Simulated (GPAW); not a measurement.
# MnIr (P1) in GPAW: single point with PBE

Aim: the single point of MnIr with PBE.

Program: GPAW 26.7.0. These are calculated values, not measurements. Logs are shortened: lines on timing, memory, paths and dates and some standing lists are left out, and cuts for length are marked. The log counts tension as positive stress, the text compression.

## Step 1: The cell of the first run

The typed cell holds 2 atoms: a = 4.507 Å, b = 4.507 Å, c = 4.507 Å, α = 34.18°, β = 34.18°, γ = 34.18°.

The cell comes from a database or a generator and needn't be the stable form of this composition.

## Step 2: Single point, PBE, collinear spin, ferromagnetic start (atoms moved at random, drawn with an rms of 0.05 Å)

The input, run.py:

```python
from ase import Atoms
from ase.dft.bandgap import bandgap
from ase.io import write
from ase.units import GPa
from ase.parallel import parprint
from gpaw import GPAW, PW

atoms = Atoms(['Ir', 'Mn'],
              cell=[[1.3245967099, 0.764756267, 4.2398614195],
                    [-1.3245967099, 0.764756267, 4.2398614195],
                    [0.0, -1.5295125341, 4.2398614195]],
              scaled_positions=[[0.008397, -0.014754, -0.005423],
                                [0.510435, 0.502579, 0.495505]],
              pbc=True)
atoms.set_initial_magnetic_moments([0.6, 4.0])

calc = GPAW(mode=PW(600),
            xc='PBE',
            kpts={'size': (12, 12, 12), 'gamma': True},
            occupations={'name': 'fermi-dirac', 'width': 0.05},
            nbands=28,
            convergence={'density': 1e-05, 'energy': 1e-05},
            maxiter=150,
            txt='gpaw.txt')
atoms.calc = calc
energy = atoms.get_potential_energy()
forces = atoms.get_forces()
stress = atoms.get_stress()
calc.write('gs.gpw')
write('result.traj', atoms)
parprint(f'Energy: {energy:.6f} eV')
parprint('Forces (eV/A):')
parprint(forces.round(4))
parprint('Stress (GPa):', (stress / GPa).round(3))
parprint('Moments:', calc.get_magnetic_moments().round(3))
parprint('Fermi level:', round(calc.get_fermi_level(), 4), 'eV')
parprint(f'Gap: {bandgap(calc)[0]:.4f} eV, direct: {bandgap(calc, direct=True)[0]:.4f} eV')
```

Potentials or basis: GPAW PAW data sets (gpaw-data 1.2.1), pw.

Launch:

```bash
$ OMP_NUM_THREADS=1 mpirun -n 4 gpaw python run.py
```

gpaw.txt:

```text
__  _  _
 | _ |_)|_||  |
 |__||  | ||/\| - 26.7.0

Input parameters:
  mode=PW(ecut=600.0),
  convergence={'density': 1e-05, 'energy': 1e-05},
  kpts=MonkhorstPack(size=(12, 12, 12), gamma=True),
  maxiter=150,
  nbands=28,
  occupations=Occupations(name='fermi-dirac', width=0.05),
  xc=XC(name='PBE')

Diagonalizing LCAO Hamiltonian
Converting LCAO to pw mode

       Mn

       Ir

Atoms  # Å, Bohr magnetons
|   | symbol |        x |        y |         z |    initial magnetic moments |
|---|--------|----------|----------|-----------|-----------------------------|
| 0 |     Ir | 0.030666 | 0.003433 | -0.049946 | ( 0.0000,  0.0000,  0.6000) |
| 1 |     Mn | 0.010406 | 0.016828 |  6.395912 | ( 0.0000,  0.0000,  4.0000) |

Unit cell  # Å
| periodic |         x |         y |        z |  lengths |    angles |
|----------|-----------|-----------|----------|----------|-----------|
|      yes |  1.324597 |  0.764756 | 4.239861 | 4.507309 | 34.180480 |
|      yes | -1.324597 |  0.764756 | 4.239861 | 4.507309 | 34.180480 |
|      yes |  0.000000 | -1.529513 | 4.239861 | 4.507309 | 34.180480 |

Number of symmetries: 1
Symmetry operations  # r_c * U_cc + t_c -> r_c
|   | kind |            matrix            |
|---|------|------------------------------|
| 0 |  E   |  1, 0, 0,  0, 1, 0,  0, 0, 1 |

BZ-sampling:
  Number of BZ points: 1728
  Number of IBZ points: 868

  Monkhorst-Pack size: [12, 12, 12]
  Monkhorst-Pack shift: [0.041666666666666664, 0.041666666666666664, 0.041666666666666664]

K-points  # in reciprocal-cell coordinates
|     |                                coordinates |     weight |
|-----|--------------------------------------------|------------|
|   0 | ( -0.00000000,  -0.00000000,  -0.00000000) | 0.00057870 |
|   1 | ( -0.00000000,  -0.00000000,   0.08333333) | 0.00115741 |
|   2 | ( -0.00000000,  -0.00000000,   0.16666667) | 0.00115741 |
|   3 | ( -0.00000000,  -0.00000000,   0.25000000) | 0.00115741 |
|   4 | ( -0.00000000,  -0.00000000,   0.33333333) | 0.00115741 |
|   5 | ( -0.00000000,  -0.00000000,   0.41666667) | 0.00115741 |
|   6 | ( -0.00000000,  -0.00000000,   0.50000000) | 0.00057870 |
|   7 | ( -0.00000000,   0.08333333,  -0.41666667) | 0.00115741 |
|   8 | ( -0.00000000,   0.08333333,  -0.33333333) | 0.00115741 |
|   9 | ( -0.00000000,   0.08333333,  -0.25000000) | 0.00115741 |
| ... |                                            |            |
| 867 | (  0.50000000,   0.50000000,   0.50000000) | 0.00057870 |

Plane wave coefficients: 874
Cutoff: 600.0 eV

Spin-components: 2 (collinear spins)
Bands:           28
Projectors:      12
Spin-degeneracy: 1
Datatype:        complex128

Parallelization:
  kpt:    4
  domain: 1
  band:   1

Density:
  Valence electrons: 30.0
  Components: 2
  Grid points: [27 27 27]
  Charge: 0.0  # |e|

Potential:
  Grid points: [27 27 27]

species:
  Ir:
    name:    Iridium
    Z:       77.0
    valence: 15
    core:    62
    charge:  0.0  # [|e|]
    compensation charges:
      type: gauss
      rc: 0.40  # [Å]
      lmax: 2
    cutoffs:
      filter: 2.40  # [Å]
      core: 2.36  # [Å]
    projectors
    | kind |    occ | energy [eV] | rcut [Å] |
    |------|--------|-------------|----------|
    |   6s |  2.000 |      -6.307 |    1.296 |
    |   5p |  6.000 |     -54.741 |    1.328 |
    |   6p |  0.000 |      -1.224 |    1.328 |
    |   5d |  7.000 |      -7.169 |    1.286 |
    |    s |        |      20.905 |    1.296 |
    |    d |        |      20.043 |    1.286 |

    Using partial waves for Ir as LCAO basis

  Mn:
    name:    Manganese
    Z:       25.0
    valence: 15
    core:    10
    charge:  0.0  # [|e|]
    compensation charges:
      type: gauss
      rc: 0.38  # [Å]
      lmax: 2
    cutoffs:
      filter: 2.14  # [Å]
      core: 0.86  # [Å]
    projectors
    | kind |    occ | energy [eV] | rcut [Å] |
    |------|--------|-------------|----------|
    |   3s |  2.000 |     -85.859 |    1.275 |
    |   4s |  2.000 |      -5.106 |    1.275 |
    |   3p |  6.000 |     -54.597 |    1.281 |
    |   4p |  0.000 |      -1.371 |    1.281 |
    |   3d |  5.000 |      -6.771 |    1.138 |
    |    d |        |      20.441 |    1.138 |

    Using partial waves for Mn as LCAO basis

Reference energy: -515998.937408  # eV

eigensolver:
  PPCG
  Converge bands: occupied
  niter=2

density mixing:
  MSR1-Mixer
  Pratt-step length: 0.05
  Maximum mixing coefficient: 0.75
  Old densities: 10
  SVD Regularization: 0.005
  Good broyden scale: 1.0
  Trust region scale: 1.0
  Backstep threshold: 4.0
  History deletion threshold: 6.0
  Fourier metric: weight=20.0, sigma=0.015

occupation numbers:
  Fermi-Dirac:
    width: 0.0500  # eV

poisson solver:
  ecut: 4800.0  # eV

xc functional:
  name: PBE with 2 nearest neighbor stencil

convergence criteria:
- Maximum integral of absolute [dens]ity change: 1e-05 electrons / valence electron
- Maximum [total energy] change in last 3 cyles: 1e-05 eV / valence electron
- Maximum integral of absolute [eigenst]ate change: 4e-08 eV^2 / valence electron
maximum number of iterations: 150

SCF iterations
|iter     | |      energy | eigst |  dens |  magmom |
|---------|-|-------------|-------|-------|---------|
|iter:   1| |  -19.105875 | +0.17 |       |  +4.6052|
|iter:   2| |  -18.794884 | -2.52 | -0.95 |  +4.5177|
|iter:   3| |  -18.742732 | -3.01 | -1.09 |  +4.2551|
|iter:   4| |  -18.845728 | -2.77 | -1.23 |  +3.7389|
|iter:   5| |  -18.959400 | -2.99 | -1.44 |  +3.1980|
|iter:   6| |  -19.072994 | -2.76 | -1.60 |  +2.4061|
|iter:   7| |  -19.129224 | -3.00 | -1.58 |  +1.6433|
|iter:   8| |  -19.193177 | -3.22 | -1.62 |  +0.9921|
|iter:   9| |  -19.167835 | -2.95 | -1.55 |  +1.4968|
|iter:  10| |  -19.174271 | -3.85 | -2.11 |  +1.3192|
|iter:  11| |  -19.176072 | -4.53 | -2.59 |  +1.2131|
|iter:  12| |  -19.176579 | -5.08 | -2.86 |  +1.1770|
|iter:  13| |  -19.176769 | -5.17 | -3.15 |  +1.1859|
|iter:  14| |  -19.176777c| -6.65 | -3.57 |  +1.1834|
|iter:  15| |  -19.176788c| -6.62 | -3.91 |  +1.1771|
|iter:  16| |  -19.176784c| -7.22 | -4.22 |  +1.1783|
|iter:  17| |  -19.176783c| -7.75c| -4.57 |  +1.1773|
|iter:  18| |  -19.176782c| -8.03c| -5.15c|  +1.1771|

Converged in 18 steps
Energy contributions relative to reference atoms: (reference = -515998.937408)

Energy contributions:
  Kinetic:           6.264019
  Coulomb:          -6.645332
  Zero:              0.015171
  External:          0.000000
  Xc:              -18.801241
  Entropy:          -0.018798
  Spinorbit:         0.000000
  ----------------------------
  Free energy:     -19.186181
  Extrapolated:    -19.176782

dipole moment: (-9.363442, -5.497043, 15.087114)  # |e|*Ang

Total magnetic moment: (0.000000, 0.000000, 1.177148)

Local magnetic moments
|        x |        y |         z |
|----------|----------|-----------|
| 0.000000 | 0.000000 | -0.065432 |  # Ir   0
| 0.000000 | 0.000000 |  1.205006 |  # Mn   1

Fermi level: 12.584
Eigenvalues  # (at kpt = [-0.000, -0.000, -0.000])
| band index |      eig [eV] | occ [0-1] |      eig [eV] | occ [0-1] |
|------------|---------------|-----------|---------------|-----------|
|          0 |       -67.324 |     1.000 |       -65.968 |     1.000 |
|        ... |               |           |               |           |
|          8 |         6.004 |     1.000 |         6.085 |     1.000 |
|          9 |         8.930 |     1.000 |         9.001 |     1.000 |
|         10 |         8.931 |     1.000 |         9.002 |     1.000 |
|         11 |        10.458 |     1.000 |        10.891 |     1.000 |
|         12 |        10.463 |     1.000 |        10.898 |     1.000 |
|         13 |        10.551 |     1.000 |        11.185 |     1.000 |
|         14 |        11.968 |     1.000 |        12.654 |     0.195 |
|         15 |        11.982 |     1.000 |        13.170 |     0.000 |
|         16 |        12.529 |     0.748 |        13.180 |     0.000 |
|         17 |        13.667 |     0.000 |        14.423 |     0.000 |
|         18 |        13.687 |     0.000 |        14.436 |     0.000 |
|         19 |        20.657 |     0.000 |        21.003 |     0.000 |
|         20 |        27.518 |     0.000 |        27.505 |     0.000 |
|         21 |        30.276 |     0.000 |        30.163 |     0.000 |
|         22 |        33.436 |     0.000 |        33.728 |     0.000 |
|        ... |               |           |               |           |
|         27 |        38.968 |     0.000 |        39.382 |     0.000 |

No gap
No difference between direct/indirect transitions

Forces  # eV/Ang
|        x |        y |        z |
|----------|----------|----------|
| -0.06080 |  0.04041 |  0.67633 |  # Ir   0
|  0.06080 | -0.04041 | -0.67637 |  # Mn   1

Stress tensor  # eV/Ang^3
|         x |         y |         z |
|-----------|-----------|-----------|
| -0.020736 | -0.000631 |  0.002218 |
| -0.000631 | -0.021577 | -0.001509 |
|  0.002218 | -0.001509 | -0.030972 |

# Writing to gs.gpw (mode='')
```

Run time: 13 min. Hardware: 4 MPI ranks of Arm Neoverse V2, shared host; peak memory 0.42 GiB.

Results:

* Free energy: -19.1862 eV
* Pressure: 3.9 GPa
* Largest force: 0.680 eV/Å
* Band gap on the k mesh: none (metal or under the smearing width)
* Net moment: 1.18 μB per cell
* Site moments: Ir -0.07; Mn +1.21 μB

Forces in eV/Å, atoms in the order of the input:
```
Ir  -0.061  0.040  0.676
Mn   0.061 -0.040 -0.676
```

Levels at points of the mesh, in eV from the Fermi level:
Spin up:
| k point | band 12 | band 13 | band 14 | band 15 | band 16 | band 17 | band 18 | band 19 |
| --- | --- | --- | --- | --- | --- | --- | --- | --- |
| (0.00, 0.00, 0.00) | -2.13 | -2.12 | -2.03 | -0.62 | -0.60 | -0.05 | 1.08 | 1.10 |
| (0.00, 0.00, 0.50) | -2.92 | -1.87 | -1.66 | -0.84 | 0.67 | 1.65 | 3.10 | 4.76 |
| (0.00, 0.50, 0.00) | -2.95 | -1.85 | -1.70 | -0.82 | 0.67 | 1.65 | 3.09 | 4.78 |
| (0.00, 0.50, 0.50) | -2.21 | -0.36 | 0.52 | 0.83 | 1.09 | 1.52 | 1.77 | 2.36 |
| (0.50, 0.00, 0.00) | -2.92 | -1.88 | -1.65 | -0.84 | 0.67 | 1.65 | 3.10 | 4.77 |
| (0.50, 0.00, 0.50) | -2.20 | -0.36 | 0.52 | 0.82 | 1.10 | 1.50 | 1.77 | 2.40 |
| (0.50, 0.50, 0.00) | -2.21 | -0.37 | 0.52 | 0.84 | 1.09 | 1.52 | 1.77 | 2.36 |
| (0.50, 0.50, 0.50) | -3.39 | -2.10 | -1.45 | -1.43 | -0.73 | -0.60 | -0.29 | -0.19 |
Spin down:
```csv
k point,band 12,band 13,band 14,band 15,band 16,band 17
"(0.00, 0.00, 0.00)",-1.69,-1.69,-1.40,0.07,0.59,0.60
"(0.00, 0.00, 0.50)",-2.22,-1.65,-1.05,0.43,1.61,1.91
"(0.00, 0.50, 0.00)",-2.23,-1.65,-1.05,0.43,1.62,1.91
"(0.00, 0.50, 0.50)",-1.25,-0.26,1.48,1.78,1.95,2.06
"(0.50, 0.00, 0.00)",-2.22,-1.65,-1.05,0.43,1.61,1.91
"(0.50, 0.00, 0.50)",-1.25,-0.25,1.49,1.73,1.95,2.04
"(0.50, 0.50, 0.00)",-1.25,-0.26,1.48,1.78,1.95,2.06
"(0.50, 0.50, 0.50)",-3.41,-1.37,-0.72,-0.71,-0.18,-0.16
```

Caveat: the moment fell far below its start of 4 μB, so a state of higher moment may lie lower in energy; the program warned that so skewed a cell can give wrong results. The run has no spin-orbit coupling, so splittings on Ir are missing.
